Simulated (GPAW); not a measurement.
# InSb3 (Fm-3m) in GPAW: notebook

One crystal, InSb3, is run at these levels: PBEsol; tasks: relaxation of cell and atoms.

All numbers are computed with GPAW 26.7.0; they aren't measurements. Logs are shortened: lines on timing, memory, paths and dates and some standing lists are left out, and cuts for length are marked. The log counts tension as positive stress, the text compression.

## 1. The structure

Symmetry: Fm-3m, No. 225, cubic system. The conventional cell has a = 7.589 Å, b = 7.589 Å, c = 7.589 Å, α = 90.00°, β = 90.00°, γ = 90.00°. Sb (site symmetry m-3m) is surrounded by 8 Sb at 3.29 Å. Around Sb (site symmetry -43m) lie 4 In at 3.29 Å and 4 Sb at 3.29 Å. Around In (site symmetry m-3m) lie 8 Sb at 3.29 Å.

The cell comes from a database or a generator and needn't be the stable form of this composition.

## 2. Relaxation of cell and atoms, PBEsol, target pressure 5 GPa, at which the enthalpy is minimised

File run.py:

```python
from ase import Atoms
from ase.filters import FrechetCellFilter
from ase.io import write
from ase.optimize import BFGS
from ase.units import GPa
from gpaw import GPAW, PW, setup_paths

setup_paths.insert(0, '.')

atoms = Atoms(['Sb', 'Sb', 'Sb', 'In'],
              cell=[[0.0, 3.794555, 3.794555],
                    [3.794555, 0.0, 3.794555],
                    [3.794555, 3.794555, 0.0]],
              scaled_positions=[[0.5, 0.5, 0.5],
                                [0.75, 0.75, 0.75],
                                [0.25, 0.25, 0.25],
                                [0.0, 0.0, 0.0]],
              pbc=True)

calc = GPAW(mode=PW(600),
            xc='PBEsol',
            kpts={'size': (5, 5, 5), 'gamma': True},
            occupations={'name': 'fermi-dirac', 'width': 0.05},
            nbands=45,
            convergence={'density': 1e-05, 'forces': 0.0001},
            maxiter=150,
            txt='gpaw.txt')
atoms.calc = calc
opt = BFGS(FrechetCellFilter(atoms, scalar_pressure=5 * GPa), trajectory='relax.traj', logfile='-')
done = opt.run(fmax=0.02, steps=60)
calc.write('gs.gpw')
write('result.traj', atoms)
print('Converged:', done)
print('Cell:', atoms.cell.cellpar().round(4))
print('Volume:', round(atoms.get_volume(), 4))
print(atoms.get_scaled_positions().round(5))
```

Potentials or basis: PAW data sets generated in the run's folder for this functional, pw.

Command:

```sh
$ gpaw-setup -f PBEsol In Sb
$ OMP_NUM_THREADS=1 python run.py
```

gpaw.txt:

```text
__  _  _
 | _ |_)|_||  |
 |__||  | ||/\| - 26.7.0

Input parameters:
  mode=PW(ecut=600.0),
  convergence={'density': 1e-05, 'forces': 0.0001},
  kpts=MonkhorstPack(size=(5, 5, 5), gamma=True),
  maxiter=150,
  nbands=45,
  occupations=Occupations(name='fermi-dirac', width=0.05),
  xc=XC(name='PBEsol')

Diagonalizing LCAO Hamiltonian
Converting LCAO to pw mode

                         Sb

                   Sb

             Sb

       In

Atoms  # Å, Bohr magnetons
|   | symbol |        x |        y |        z |    initial magnetic moments |
|---|--------|----------|----------|----------|-----------------------------|
| 0 |     Sb | 3.794555 | 3.794555 | 3.794555 | ( 0.0000,  0.0000,  0.0000) |
| 1 |     Sb | 5.691833 | 5.691833 | 5.691833 | ( 0.0000,  0.0000,  0.0000) |
| 2 |     Sb | 1.897277 | 1.897277 | 1.897277 | ( 0.0000,  0.0000,  0.0000) |
| 3 |     In | 0.000000 | 0.000000 | 0.000000 | ( 0.0000,  0.0000,  0.0000) |

Unit cell  # Å
| periodic |        x |        y |        z |  lengths |    angles |
|----------|----------|----------|----------|----------|-----------|
|      yes | 0.000000 | 3.794555 | 3.794555 | 5.366311 | 60.000000 |
|      yes | 3.794555 | 0.000000 | 3.794555 | 5.366311 | 60.000000 |
|      yes | 3.794555 | 3.794555 | 0.000000 | 5.366311 | 60.000000 |

Number of symmetries: 48
Symmetry operations  # r_c * U_cc + t_c -> r_c
|    | kind |            matrix            |
|----|------|------------------------------|
|  0 |  σ   |  1, 0, 0,  1, 0,-1,  1,-1, 0 |
|  1 |  C2  |  1, 0, 0,  1,-1, 0,  1, 0,-1 |
|  2 |  E   |  1, 0, 0,  0, 1, 0,  0, 0, 1 |
|  3 |  σ   |  1, 0, 0,  0, 0, 1,  0, 1, 0 |
|  4 |  C4  |  1, 0,-1,  1, 0, 0,  1,-1, 0 |
|  5 |  S6  |  1, 0,-1,  1,-1, 0,  1, 0, 0 |
|  6 |  σ   |  1, 0,-1,  0, 1,-1,  0, 0,-1 |
|  7 |  C3  |  1, 0,-1,  0, 0,-1,  0, 1,-1 |
|  8 |  S6  |  1,-1, 0,  1, 0, 0,  1, 0,-1 |
|  9 |  C4  |  1,-1, 0,  1, 0,-1,  1, 0, 0 |
| 10 |  C3  |  1,-1, 0,  0,-1, 1,  0,-1, 0 |
| 11 |  σ   |  1,-1, 0,  0,-1, 0,  0,-1, 1 |
| 12 |  σ   |  0, 1, 0,  1, 0, 0,  0, 0, 1 |
| 13 |  C4  |  0, 1, 0,  0, 1,-1, -1, 1, 0 |
| 14 |  C3  |  0, 1, 0,  0, 0, 1,  1, 0, 0 |
| 15 |  S6  |  0, 1, 0, -1, 1, 0,  0, 1,-1 |
| 16 |  C2  |  0, 1,-1,  1, 0,-1,  0, 0,-1 |
| 17 |  σ   |  0, 1,-1,  0, 1, 0, -1, 1, 0 |
| 18 |  S4  |  0, 1,-1,  0, 0,-1,  1, 0,-1 |
| 19 |  C4  |  0, 1,-1, -1, 1, 0,  0, 1, 0 |
| 20 |  C3  |  0, 0, 1,  1, 0, 0,  0, 1, 0 |
| 21 |  σ   |  0, 0, 1,  0, 1, 0,  1, 0, 0 |
| 22 |  S6  |  0, 0, 1,  0,-1, 1, -1, 0, 1 |
| 23 |  C4  |  0, 0, 1, -1, 0, 1,  0,-1, 1 |
| 24 |  S4  |  0, 0,-1,  1, 0,-1,  0, 1,-1 |
| 25 |  C3  |  0, 0,-1,  0, 1,-1,  1, 0,-1 |
| 26 |  C2  |  0, 0,-1,  0,-1, 0, -1, 0, 0 |
| 27 |  S6  |  0, 0,-1, -1, 0, 0,  0,-1, 0 |
| 28 |  S4  |  0,-1, 1,  1,-1, 0,  0,-1, 0 |
| 29 |  C4  |  0,-1, 1,  0, 0, 1, -1, 0, 1 |
| 30 |  C2  |  0,-1, 1,  0,-1, 0,  1,-1, 0 |
| 31 |  σ   |  0,-1, 1, -1, 0, 1,  0, 0, 1 |
| 32 |  C3  |  0,-1, 0,  1,-1, 0,  0,-1, 1 |
| 33 |  S6  |  0,-1, 0,  0, 0,-1, -1, 0, 0 |
[... 214 lines left out ...]
Forces  # eV/Ang
|        x |        y |        z |
|----------|----------|----------|
|  0.00000 | -0.00000 | -0.00000 |  # Sb   0
| -0.00000 | -0.00000 | -0.00000 |  # Sb   1
| -0.00000 | -0.00000 |  0.00000 |  # Sb   2
|  0.00000 | -0.00000 | -0.00000 |  # In   3

Interpolating wave functions to new cell

                         Sb

                   Sb

             Sb

       In

Atoms  # Å, Bohr magnetons
|   | symbol |        x |         y |         z |    initial magnetic moments |
|---|--------|----------|-----------|-----------|-----------------------------|
| 0 |     Sb | 3.775362 |  3.775362 |  3.775362 | ( 0.0000,  0.0000,  0.0000) |
| 1 |     Sb | 5.663043 |  5.663043 |  5.663043 | ( 0.0000,  0.0000,  0.0000) |
| 2 |     Sb | 1.887681 |  1.887681 |  1.887681 | ( 0.0000,  0.0000,  0.0000) |
| 3 |     In | 0.000000 | -0.000000 | -0.000000 | ( 0.0000,  0.0000,  0.0000) |

Unit cell  # Å
| periodic |         x |         y |        z |  lengths |    angles |
|----------|-----------|-----------|----------|----------|-----------|
|      yes | -0.000000 |  3.775362 | 3.775362 | 5.339168 | 60.000000 |
|      yes |  3.775362 | -0.000000 | 3.775362 | 5.339168 | 60.000000 |
|      yes |  3.775362 |  3.775362 | 0.000000 | 5.339168 | 60.000000 |

Number of symmetries: 48
Symmetry operations  # r_c * U_cc + t_c -> r_c
|    | kind |            matrix            |
|----|------|------------------------------|
|  0 |  σ   |  1, 0, 0,  1, 0,-1,  1,-1, 0 |
|  1 |  C2  |  1, 0, 0,  1,-1, 0,  1, 0,-1 |
|  2 |  E   |  1, 0, 0,  0, 1, 0,  0, 0, 1 |
|  3 |  σ   |  1, 0, 0,  0, 0, 1,  0, 1, 0 |
|  4 |  C4  |  1, 0,-1,  1, 0, 0,  1,-1, 0 |
|  5 |  S6  |  1, 0,-1,  1,-1, 0,  1, 0, 0 |
|  6 |  σ   |  1, 0,-1,  0, 1,-1,  0, 0,-1 |
|  7 |  C3  |  1, 0,-1,  0, 0,-1,  0, 1,-1 |
|  8 |  S6  |  1,-1, 0,  1, 0, 0,  1, 0,-1 |
|  9 |  C4  |  1,-1, 0,  1, 0,-1,  1, 0, 0 |
| 10 |  C3  |  1,-1, 0,  0,-1, 1,  0,-1, 0 |
| 11 |  σ   |  1,-1, 0,  0,-1, 0,  0,-1, 1 |
| 12 |  σ   |  0, 1, 0,  1, 0, 0,  0, 0, 1 |
| 13 |  C4  |  0, 1, 0,  0, 1,-1, -1, 1, 0 |
| 14 |  C3  |  0, 1, 0,  0, 0, 1,  1, 0, 0 |
| 15 |  S6  |  0, 1, 0, -1, 1, 0,  0, 1,-1 |
| 16 |  C2  |  0, 1,-1,  1, 0,-1,  0, 0,-1 |
| 17 |  σ   |  0, 1,-1,  0, 1, 0, -1, 1, 0 |
| 18 |  S4  |  0, 1,-1,  0, 0,-1,  1, 0,-1 |
| 19 |  C4  |  0, 1,-1, -1, 1, 0,  0, 1, 0 |
| 20 |  C3  |  0, 0, 1,  1, 0, 0,  0, 1, 0 |
| 21 |  σ   |  0, 0, 1,  0, 1, 0,  1, 0, 0 |
| 22 |  S6  |  0, 0, 1,  0,-1, 1, -1, 0, 1 |
| 23 |  C4  |  0, 0, 1, -1, 0, 1,  0,-1, 1 |
| 24 |  S4  |  0, 0,-1,  1, 0,-1,  0, 1,-1 |
| 25 |  C3  |  0, 0,-1,  0, 1,-1,  1, 0,-1 |
| 26 |  C2  |  0, 0,-1,  0,-1, 0, -1, 0, 0 |
| 27 |  S6  |  0, 0,-1, -1, 0, 0,  0,-1, 0 |
| 28 |  S4  |  0,-1, 1,  1,-1, 0,  0,-1, 0 |
| 29 |  C4  |  0,-1, 1,  0, 0, 1, -1, 0, 1 |
| 30 |  C2  |  0,-1, 1,  0,-1, 0,  1,-1, 0 |
| 31 |  σ   |  0,-1, 1, -1, 0, 1,  0, 0, 1 |
| 32 |  C3  |  0,-1, 0,  1,-1, 0,  0,-1, 1 |
| 33 |  S6  |  0,-1, 0,  0, 0,-1, -1, 0, 0 |
[... 1038 lines left out ...]
|         30 |         8.094 |     2.000 |
[... 8 lines left out ...]
|         39 |        21.293 |     0.000 |
|         40 |        21.293 |     0.000 |
|        ... |               |           |
|         44 |        23.181 |     0.000 |

No gap
No difference between direct/indirect transitions

Stress tensor  # eV/Ang^3
|         x |         y |         z |
|-----------|-----------|-----------|
| -0.031075 |  0.000000 | -0.000000 |
|  0.000000 | -0.031075 | -0.000000 |
| -0.000000 | -0.000000 | -0.031075 |

Forces  # eV/Ang
|        x |        y |        z |
|----------|----------|----------|
| -0.00000 | -0.00000 | -0.00000 |  # Sb   0
| -0.00000 | -0.00000 | -0.00000 |  # Sb   1
|  0.00000 |  0.00000 |  0.00000 |  # Sb   2
| -0.00000 | -0.00000 |  0.00000 |  # In   3

# Writing to gs.gpw (mode='')
```

Run time: 2.3 min. Hardware: 1 thread of Arm Neoverse V2, shared host; peak memory 0.25 GiB.

What came out:

* Free energy: -17.1789 eV
* Relaxed volume: 24.03 Å³/atom
* Relaxed cell: a = 5.142 Å, b = 5.142 Å, c = 5.142 Å, α = 60.00°, β = 60.00°, γ = 60.00°
* Space group after relaxing (to 0.05 Å): Fm-3m (No. 225)
* Energy change on relaxing (the enthalpy is what falls): +3.9 meV/atom
* Ionic steps: 5
* Pressure after relaxing: 5.0 GPa
* Band gap on the k mesh: none (metal or under the smearing width)

The path:
```csv
step,energy change (eV),largest force (eV/Å),pressure (GPa),volume (Å³)
1,0.0000,0.0000,-3.33,109.27
2,-0.0321,0.0000,-2.66,107.62
3,0.1503,0.0000,8.28,92.87
4,0.0005,0.0000,4.52,96.64
5,0.0157,0.0000,4.98,96.13
```

Final structure:
```cif
data_structure
_symmetry_space_group_name_H-M 'P 1'
_symmetry_Int_Tables_number 1
_cell_length_a 5.1419
_cell_length_b 5.1419
_cell_length_c 5.1419
_cell_angle_alpha 60.000
_cell_angle_beta 60.000
_cell_angle_gamma 60.000
_cell_volume 96.13
loop_
_atom_site_label
_atom_site_type_symbol
_atom_site_fract_x
_atom_site_fract_y
_atom_site_fract_z
_atom_site_occupancy
Sb1 Sb 0.50000 0.50000 0.50000 1
Sb2 Sb 0.75000 0.75000 0.75000 1
Sb3 Sb 0.25000 0.25000 0.25000 1
In1 In 0.00000 0.00000 0.00000 1
```

Caveat: the real-space grid changes only in steps as the cell moves. The run has no spin-orbit coupling, so splittings on Sb are missing.

(Continued in part 2 of 2.)
